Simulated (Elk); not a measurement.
**SrCa: spectra and momentum densities in Elk**

What do optics, loss spectra, masses and momentum densities look like from an all-electron calculation? Runs: reference run (Elk).

Method: DFT LDA, all-electron APW+lo, scalar-relativistic unless said, in Elk 11.2.3 (patched build).

3 further runs of the same task are left out: 3 set aside as unsound or not needed.

### Step 1. The structure to begin with

Symmetry: R-3m, No. 166, trigonal system. Conventional cell: a = 4.135 Å, b = 4.135 Å, c = 20.205 Å, α = 90.00°, β = 90.00°, γ = 120.00°. Around Sr (site symmetry -3m) lie 6 Ca at 4.13 Å and 6 Sr at 4.13 Å. Ca (site symmetry -3m) is surrounded by 6 Sr at 4.13 Å and 6 Ca at 4.13 Å.

As a file:

```
Sr Ca
1.0
     2.06737    1.19360    6.73499
    -2.06737    1.19360    6.73499
     0.00000   -2.38720    6.73499
Sr Ca
1 1
Direct
  0.50000 0.50000 0.50000
  0.00000 0.00000 0.00000
```

Cartesian axes are those of the input's lattice vectors. The structure goes back to a database entry.

### Step 2. Reference run, ground state, Elk

Input file elk.in:

```
tasks
  0

xctype
  3

rgkmax
  7.5

gmaxvr
  14.0

lmaxapw
  9

lmaxo
  7

lmaxi
  2

nrmtscf
  1.5

lradstp
  4

nempty
  5

epspot
  1e-06

epsengy
  0.0001

maxscl
  150

swidth
  0.002

sppath
  './'

avec
  3.90677093079 2.25557524855 12.72728849133
  -3.90677093079 2.25557524855 12.72728849133
  0.00000000000 -4.51115049710 12.72728849133

atoms
  2
  'Sr.in'
  1
  0.500000000000 0.500000000000 0.500000000000   0.000 0.000 0.000
  'Ca.in'
  1
  0.000000000000 0.000000000000 0.000000000000   0.000 0.000 0.000

ngridk
  8 8 8
```

The species files are Elk's own, with muffin-tin radii of Sr 2.6, Ca 2.4 bohr and local orbitals added for Sr d, Ca d.

Run with:

```sh
OMP_NUM_THREADS=1 elk
```

The terminal shows:

```text
┌─────────────────────────────────┐
│ Elk code version 11.2.3 started │
└─────────────────────────────────┘

┌──────────────────┐
│ Current task : 0 │
└──────────────────┘

Info(findsymcrys): atomic basis shift (lattice) :
  0.5000000000      0.5000000000      0.5000000000
See GEOMETRY.OUT for new atomic positions

┌──────────────────┐
│ Elk code stopped │
└──────────────────┘
```

INFO.OUT:

```text
┌─────────────────────────┐
│ Elk code version 11.2.3 │
└─────────────────────────┘

All units are atomic (Hartree, Bohr, etc.)

┌─────────────────────────────────────────────────┐
│ Ground-state run starting from atomic densities │
└─────────────────────────────────────────────────┘

Lattice vectors :
   3.906770931       2.255575249       12.72728849
  -3.906770931       2.255575249       12.72728849
   0.000000000      -4.511150497       12.72728849

Reciprocal lattice vectors :
  0.8041404805      0.4642707229      0.1645594114
 -0.8041404805      0.4642707229      0.1645594114
  0.1165048744E-16 -0.9285414458      0.1645594114

Unit cell volume      :    672.9184047
Brillouin zone volume :   0.3686185602

Muffin-tin inner radius fraction :   0.1000000000E-01

Nuclei treated as point charges

Species : 1 (Sr)
 parameters loaded from : Sr.in
 name : strontium
 nuclear charge    :   -38.00000000
 electronic charge :    38.00000000
 atomic mass :    159721.4892
 muffin-tin radius :    2.600000000
 number of radial points in muffin-tin :    897
 inner part over the whole radius :   0.9487765525E-02
 number on inner part of muffin-tin    :    641
 approximate nuclear radius :   0.8067967193E-04
 number of mesh points to nuclear radius :    326
 atomic positions (lattice), magnetic fields (Cartesian) :
  1 :   0.00000000  0.00000000  0.00000000    0.00000000  0.00000000  0.00000000

Species : 2 (Ca)
 parameters loaded from : Ca.in
 name : calcium
 nuclear charge    :   -20.00000000
 electronic charge :    20.00000000
 atomic mass :    73057.72475
 muffin-tin radius :    2.400000000
 number of radial points in muffin-tin :    749
 inner part over the whole radius :   0.9308638055E-02
 number on inner part of muffin-tin    :    529
 approximate nuclear radius :   0.6614485811E-04
 number of mesh points to nuclear radius :    255
 atomic positions (lattice), magnetic fields (Cartesian) :
  1 :   0.50000000  0.50000000  0.50000000    0.00000000  0.00000000  0.00000000

Total number of atoms per unit cell :    2
Total muffin-tin volume :    131.5280124
 ratio of muffin-tin to unit cell volume :   0.1954590802

Spin treatment :
 spin-unpolarised

Number of Bravais lattice symmetries :   12
Number of crystal symmetries         :   12
Crystal has inversion symmetry
Real symmetric eigensolver will be used

k-point grid :      8     8     8
k-point offset :    0.000000000       0.000000000       0.000000000
k-point set is reduced with full crystal symmetry group
Total number of k-points :       65

Muffin-tin radius times maximum |G+k| :    7.500000000
 using average radius
Maximum |G+k| for APW functions       :    3.000000000
Maximum (1/2)|G+k|²                   :    4.500000000
Maximum |G| for potential and density :    14.00000000
Constant for pseudocharge density :    9
 order of it for each species :   16  16
 order of it for pair densities of each species (exact exchange by exxq0 0: 17) :   12  10
Radial integration step length :    4

G-vector grid sizes :     63    63    63
Number of G-vectors :    31179

Maximum angular momentum used for
 APW functions            :    9
 outer part of muffin-tin :    7
 inner part of muffin-tin :    2

Total nuclear charge    :   -58.00000000
Total core charge       :    38.00000000
Total valence charge    :    20.00000000
Total excess charge     :    0.000000000
Total electronic charge :    58.00000000

Effective Wigner radius, rₛ :    1.404371265

Number of empty states         :     10
Total number of valence states :     21
Total number of core states    :     38

Third-order local-orbitals added for an l without core states : T
Total number of local-orbitals :     31

Exchange-correlation functional :      3     0     0
 Perdew-Wang/Ceperley-Alder, Phys. Rev. B 45, 13244 (1992)
 gradient requirement :    0
 local density approximation (LDA)

Smearing type :    3
 Fermi-Dirac
Smearing width :   0.2000000000E-02
Effective electronic temperature (K) :    631.5500496

Mixing type :    3
 Broyden mixing, J. Phys. A: Math. Gen. 17, L317 (1984)

Kohn-Sham potential initialised from atomic data

┌──────────────────────────────┐
│ Self-consistent loop started │
└──────────────────────────────┘

┌─────────────────┐
│ Loop number : 1 │
└─────────────────┘

Energies :
 Fermi                       :     0.65111091429941E-01
 sum of occupied eigenvalues :     -2276.0438749122
 electron kinetic            :      3953.5340738994
 core electron kinetic       :      3861.0994206711
 Coulomb                     :     -7672.7688443834
 Coulomb potential           :     -6047.5610337745
 nuclear-nuclear             :     -362.12552840491
 electron-nuclear            :     -8578.6317487961
 Hartree                     :      1267.9884328176
 Madelung                    :     -4648.9883274962
 xc potential                :     -182.01691503715
 exchange                    :     -130.83698464143
 correlation                 :     -5.0588988429757
 electron entropic           :    -0.92919145214671E-03
 total energy                :     -3855.1315831599

Density of states at Fermi energy :    71.71660524
 (states/Hartree/unit cell)

Estimated indirect band gap :   0.8684734501E-04
 from k-point 20 to k-point 20
Estimated direct band gap   :   0.8684734501E-04
 at k-point 20

Charges :
 core                        :    38.00000000
 valence                     :    20.00000000
 interstitial                :    4.007894182
 muffin-tins (core leakage)
  species : 1 (Sr)
   atom 1                    :    35.90749158     (  0.2803572455E-04)
  species : 2 (Ca)
   atom 1                    :    18.08461424     ( -0.7289779287E-06)
 total in muffin-tins        :    53.99210582
 total calculated charge     :    57.99996532
 total charge                :    58.00000000
 error                       :   0.3468108353E-04

[... loops left out ...]

┌──────────────────┐
│ Loop number : 14 │
└──────────────────┘

Energies :
 Fermi                       :     0.10787995380645
 sum of occupied eigenvalues :     -2273.7349386085
 electron kinetic            :      3953.8316448425
 core electron kinetic       :      3861.2879397812
 Coulomb                     :     -7672.8886609984
 Coulomb potential           :     -6047.5588490510
 nuclear-nuclear             :     -362.12552840491
 electron-nuclear            :     -8578.8759709113
 Hartree                     :      1268.1128383178
 Madelung                    :     -4649.1092364729
 xc potential                :     -180.00773440005
 exchange                    :     -130.83725431344
 correlation                 :     -5.0587597587462
 electron entropic           :    -0.93975176705262E-03
 total energy                :     -3854.9539699798

Density of states at Fermi energy :    72.58563743
 (states/Hartree/unit cell)

Estimated indirect band gap :   0.6585186837E-04
 from k-point 20 to k-point 11
Estimated direct band gap   :   0.2084650391E-03
 at k-point 20

Charges :
 core                        :    38.00000000
 valence                     :    20.00000000
 interstitial                :    4.012420086
 muffin-tins (core leakage)
  species : 1 (Sr)
   atom 1                    :    35.91541960     (  0.2757325132E-04)
  species : 2 (Ca)
   atom 1                    :    18.07216031     ( -0.7290499724E-06)
 total in muffin-tins        :    53.98757991
 total calculated charge     :    57.99996699
 total charge                :    58.00000000
 error                       :   0.3301151261E-04

┌──────────────────────────────┐
│ Self-consistent loop stopped │
└──────────────────────────────┘

Wrote STATE.OUT
```

It took 62 s on 1 thread of Arm Neoverse N1, shared host; peak memory 0.14 GiB.

No gap on this mesh.

### Step 3. Reference run, fine mesh, Elk

Edit elk.in of step 2 so:

```diff
@@ -1,3 +1,4 @@
 tasks
-  0
+  1
+  120
 
@@ -28,3 +29,3 @@
 nempty
-  5
+  38
 
@@ -37,3 +38,3 @@
 maxscl
-  150
+  1
 
@@ -41,2 +42,8 @@
   0.002
+
+lorbcnd
+  .true.
+
+nxlo
+  3
 
@@ -60,2 +67,2 @@
 ngridk
-  8 8 8
+  12 12 12
```

Run with:

```sh
OMP_NUM_THREADS=1 elk
```

The terminal shows:

```text
┌─────────────────────────────────┐
│ Elk code version 11.2.3 started │
└─────────────────────────────────┘

┌──────────────────┐
│ Current task : 1 │
└──────────────────┘

Info(findsymcrys): atomic basis shift (lattice) :
  0.5000000000      0.5000000000      0.5000000000
See GEOMETRY.OUT for new atomic positions

┌────────────────────┐
│ Current task : 120 │
└────────────────────┘

Info(writepmat):
 momentum matrix elements written to file PMAT.OUT

┌──────────────────┐
│ Elk code stopped │
└──────────────────┘
```

INFO.OUT:

```text
┌─────────────────────────┐
│ Elk code version 11.2.3 │
└─────────────────────────┘

All units are atomic (Hartree, Bohr, etc.)

┌──────────────────────────────────────────┐
│ Ground-state run resuming from STATE.OUT │
└──────────────────────────────────────────┘

Lattice vectors :
   3.906770931       2.255575249       12.72728849
  -3.906770931       2.255575249       12.72728849
   0.000000000      -4.511150497       12.72728849

Reciprocal lattice vectors :
  0.8041404805      0.4642707229      0.1645594114
 -0.8041404805      0.4642707229      0.1645594114
  0.1165048744E-16 -0.9285414458      0.1645594114

Unit cell volume      :    672.9184047
Brillouin zone volume :   0.3686185602

Muffin-tin inner radius fraction :   0.1000000000E-01

Nuclei treated as point charges

Species : 1 (Sr)
 parameters loaded from : Sr.in
 name : strontium
 nuclear charge    :   -38.00000000
 electronic charge :    38.00000000
 atomic mass :    159721.4892
 muffin-tin radius :    2.600000000
 number of radial points in muffin-tin :    897
 inner part over the whole radius :   0.9487765525E-02
 number on inner part of muffin-tin    :    641
 approximate nuclear radius :   0.8067967193E-04
 number of mesh points to nuclear radius :    326
 atomic positions (lattice), magnetic fields (Cartesian) :
  1 :   0.00000000  0.00000000  0.00000000    0.00000000  0.00000000  0.00000000

Species : 2 (Ca)
 parameters loaded from : Ca.in
 name : calcium
 nuclear charge    :   -20.00000000
 electronic charge :    20.00000000
 atomic mass :    73057.72475
 muffin-tin radius :    2.400000000
 number of radial points in muffin-tin :    749
 inner part over the whole radius :   0.9308638055E-02
 number on inner part of muffin-tin    :    529
 approximate nuclear radius :   0.6614485811E-04
 number of mesh points to nuclear radius :    255
 atomic positions (lattice), magnetic fields (Cartesian) :
  1 :   0.50000000  0.50000000  0.50000000    0.00000000  0.00000000  0.00000000

Total number of atoms per unit cell :    2
Total muffin-tin volume :    131.5280124
 ratio of muffin-tin to unit cell volume :   0.1954590802

Spin treatment :
 spin-unpolarised

Number of Bravais lattice symmetries :   12
Number of crystal symmetries         :   12
Crystal has inversion symmetry
Real symmetric eigensolver will be used

k-point grid :     12    12    12
k-point offset :    0.000000000       0.000000000       0.000000000
k-point set is reduced with full crystal symmetry group
Total number of k-points :      189

Muffin-tin radius times maximum |G+k| :    7.500000000
 using average radius
Maximum |G+k| for APW functions       :    3.000000000
Maximum (1/2)|G+k|²                   :    4.500000000
Maximum |G| for potential and density :    14.00000000
Constant for pseudocharge density :    9
 order of it for each species :   16  16
 order of it for pair densities of each species (exact exchange by exxq0 0: 17) :   12  10
Radial integration step length :    4

G-vector grid sizes :     63    63    63
Number of G-vectors :    31179

Maximum angular momentum used for
 APW functions            :    9
 outer part of muffin-tin :    7
 inner part of muffin-tin :    2

Total nuclear charge    :   -58.00000000
Total core charge       :    38.00000000
Total valence charge    :    20.00000000
Total excess charge     :    0.000000000
Total electronic charge :    58.00000000

Effective Wigner radius, rₛ :    1.404371265

Number of empty states         :     76
Total number of valence states :     87
Total number of core states    :     38

Conduction state local-orbitals added automatically
Third-order local-orbitals added for an l without core states : F
Total number of local-orbitals :    208

Exchange-correlation functional :      3     0     0
 Perdew-Wang/Ceperley-Alder, Phys. Rev. B 45, 13244 (1992)
 gradient requirement :    0
 local density approximation (LDA)

Smearing type :    3
 Fermi-Dirac
Smearing width :   0.2000000000E-02
Effective electronic temperature (K) :    631.5500496

Mixing type :    3
 Broyden mixing, J. Phys. A: Math. Gen. 17, L317 (1984)

Potential read in from STATE.OUT

┌──────────────────────────────┐
│ Self-consistent loop started │
└──────────────────────────────┘

┌─────────────────┐
│ Loop number : 1 │
└─────────────────┘

Reached self-consistent loops maximum

Energies :
 Fermi                       :     0.10821330928208
 sum of occupied eigenvalues :     -2273.7346028235
 electron kinetic            :      3953.8103143024
 core electron kinetic       :      3861.2879108944
 Coulomb                     :     -7672.8675519527
 Coulomb potential           :     -6047.5341194008
 nuclear-nuclear             :     -362.12552840491
 electron-nuclear            :     -8578.8584267180
 Hartree                     :      1268.1164031702
 Madelung                    :     -4649.1004922522
 xc potential                :     -180.01079772501
 exchange                    :     -130.83671842456
 correlation                 :     -5.0587679318353
 electron entropic           :    -0.11103953666130E-02
 total energy                :     -3854.9538344021

Density of states at Fermi energy :    88.61481243
 (states/Hartree/unit cell)

Estimated indirect band gap :   0.2805040984E-04
 from k-point 49 to k-point 25
Estimated direct band gap   :   0.2439619426E-02
 at k-point 23

Charges :
 core                        :    38.00000000
 valence                     :    20.00000000
 interstitial                :    4.011768674
 muffin-tins (core leakage)
  species : 1 (Sr)
   atom 1                    :    35.91597523     (  0.2757325105E-04)
  species : 2 (Ca)
   atom 1                    :    18.07225610     ( -0.7290499493E-06)
 total in muffin-tins        :    53.98823133
 total calculated charge     :    57.99997018
 total charge                :    58.00000000
 error                       :   0.2981747162E-04

┌──────────────────────────────┐
│ Self-consistent loop stopped │
└──────────────────────────────┘
```

It took 2.1 min on 1 thread of Arm Neoverse N1, shared host; peak memory 0.35 GiB.

No gap on this mesh.

### Step 4. Reference run, optics, Elk

Edit elk.in of step 3 so:

```diff
@@ -1,4 +1,3 @@
 tasks
-  1
-  120
+  121
 
@@ -38,6 +37,6 @@
 maxscl
-  1
+  150
 
 swidth
-  0.002
+  0.004
 
@@ -48,2 +47,5 @@
   3
+
+intraband
+  .true.
 
@@ -68 +70,10 @@
   12 12 12
+
+wplot
+  150 100 0
+  0.007350 1.109830
+
+optcomp
+  1 1
+  2 2
+  3 3
```

Run with:

```sh
OMP_NUM_THREADS=1 elk
```

Standard output:

```text
┌─────────────────────────────────┐
│ Elk code version 11.2.3 started │
└─────────────────────────────────┘

┌────────────────────┐
│ Current task : 121 │
└────────────────────┘

Info(findsymcrys): atomic basis shift (lattice) :
  0.5000000000      0.5000000000      0.5000000000
See GEOMETRY.OUT for new atomic positions

Info(dielectric):
 dielectric tensor written to EPSILON_ij.OUT
 optical conductivity written to SIGMA_ij.OUT
 plasma frequency written to PLASMA_ij.OUT
 for components
  i = 1, j = 1
  i = 2, j = 2
  i = 3, j = 3

┌──────────────────┐
│ Elk code stopped │
└──────────────────┘
```

Wall time 83 s (1 thread of Arm Neoverse N1, shared host); peak memory 0.09 GiB.

Dielectric function (independent particles; smoothed further over energy, so single values depart from the program's file; independent particles, no excitons); n, R and the loss function are for light polarised along x:

```
E (eV)  Re εxx  Im εxx  Re εzz  Im εzz     n      R   loss
   1.0  -12.50   27.27  -11.92   26.54  2.96  0.680  0.030
   2.2   -6.88    5.17   -6.53    5.02  0.93  0.676  0.070
   3.4   -1.81    2.09   -1.77    1.89  0.69  0.463  0.274
   4.6   -0.92    2.17   -0.45    2.29  0.85  0.330  0.391
   5.8   -0.90    1.11   -1.16    1.20  0.52  0.404  0.545
   7.0   -0.31    0.46   -0.25    0.32  0.35  0.379  1.495
   8.2    0.22    0.20    0.27    0.20  0.51  0.122  2.281
   9.4    0.50    0.13    0.52    0.14  0.71  0.030  0.485
  10.6    0.69    0.08    0.69    0.09  0.83  0.009  0.168
  11.8    0.85    0.04    0.86    0.04  0.92  0.002  0.054
  13.0    0.99    0.03    1.00    0.03  1.00  0.000  0.027
  14.2    1.11    0.03    1.12    0.03  1.06  0.001  0.022
  15.4    1.23    0.03    1.23    0.03  1.11  0.003  0.020
  16.6    1.38    0.04    1.37    0.04  1.17  0.006  0.020
  17.8    1.67    0.09    1.65    0.08  1.29  0.017  0.033
  19.0    1.69    0.73    1.73    0.69  1.33  0.033  0.215
  20.2    1.48    0.68    1.48    0.64  1.25  0.026  0.257
  21.4    1.33    0.76    1.51    0.71  1.20  0.028  0.324
  22.6    1.28    0.97    1.31    1.43  1.20  0.041  0.378
  23.8    1.20    1.22    0.87    1.06  1.21  0.058  0.416
  25.0    0.89    1.02    0.94    0.99  1.06  0.053  0.554
  26.2    0.48    1.13    0.36    0.98  0.92  0.093  0.753
  27.4   -0.02    0.70    0.21    0.69  0.58  0.186  1.424
  28.6    0.25    0.26    0.26    0.32  0.55  0.105  2.030
  29.8    0.44    0.16    0.43    0.21  0.67  0.044  0.757
```

### Step 5. Reference run, nesting, Elk

Edit elk.in of step 4 so:

```diff
@@ -1,3 +1,4 @@
 tasks
-  121
+  105
+  10
 
@@ -48,5 +49,2 @@
 
-intraband
-  .true.
-
 sppath
@@ -72,8 +70,3 @@
 wplot
-  150 100 0
-  0.007350 1.109830
-
-optcomp
-  1 1
-  2 2
-  3 3
+  120 100 1
+  -0.3 0.3
```

Run with:

```sh
OMP_NUM_THREADS=1 elk
```

The terminal shows:

```text
┌─────────────────────────────────┐
│ Elk code version 11.2.3 started │
└─────────────────────────────────┘

┌────────────────────┐
│ Current task : 105 │
└────────────────────┘

Info(findsymcrys): atomic basis shift (lattice) :
  0.5000000000      0.5000000000      0.5000000000
See GEOMETRY.OUT for new atomic positions

Info(nesting):
 Nesting function N(q) written to NEST3D.OUT for plotting

 Total integrated nesting per unit volume written to NESTING.OUT

┌───────────────────┐
│ Current task : 10 │
└───────────────────┘

Info(writedos):
 Total density of states written to TDOS.OUT

 Partial density of states written to PDOS_Sss_Aaaaa.OUT
 for all species and atoms

 Spin-quantisation axis :    0.000000000       0.000000000       1.000000000

 Eigenvalues of a random matrix symmetrised with the site
 symmetries in the Yₗₘ basis written to ELMIREP.OUT for all
 species and atoms. Degenerate eigenvalues correspond to
 irreducible representations of each site symmetry group

 Interstitial density of states written to IDOS.OUT

 Fermi energy is at zero in plots

 DOS units are states/Hartree/unit cell

┌──────────────────┐
│ Elk code stopped │
└──────────────────┘
```

It took 57 s on 1 thread of Arm Neoverse N1, shared host; peak memory 0.18 GiB.

Nesting function over its mean along lines of the zone:

```
line                              values
 Γ–T  1.91 1.77 1.56 1.42 1.33 1.28 1.26
 L–Γ  0.90 0.93 1.02 1.11 1.28 1.59 1.91
 F–Γ  0.81 0.82 0.90 1.05 1.30 1.58 1.91
```

(Continued in part 2 of 2.)
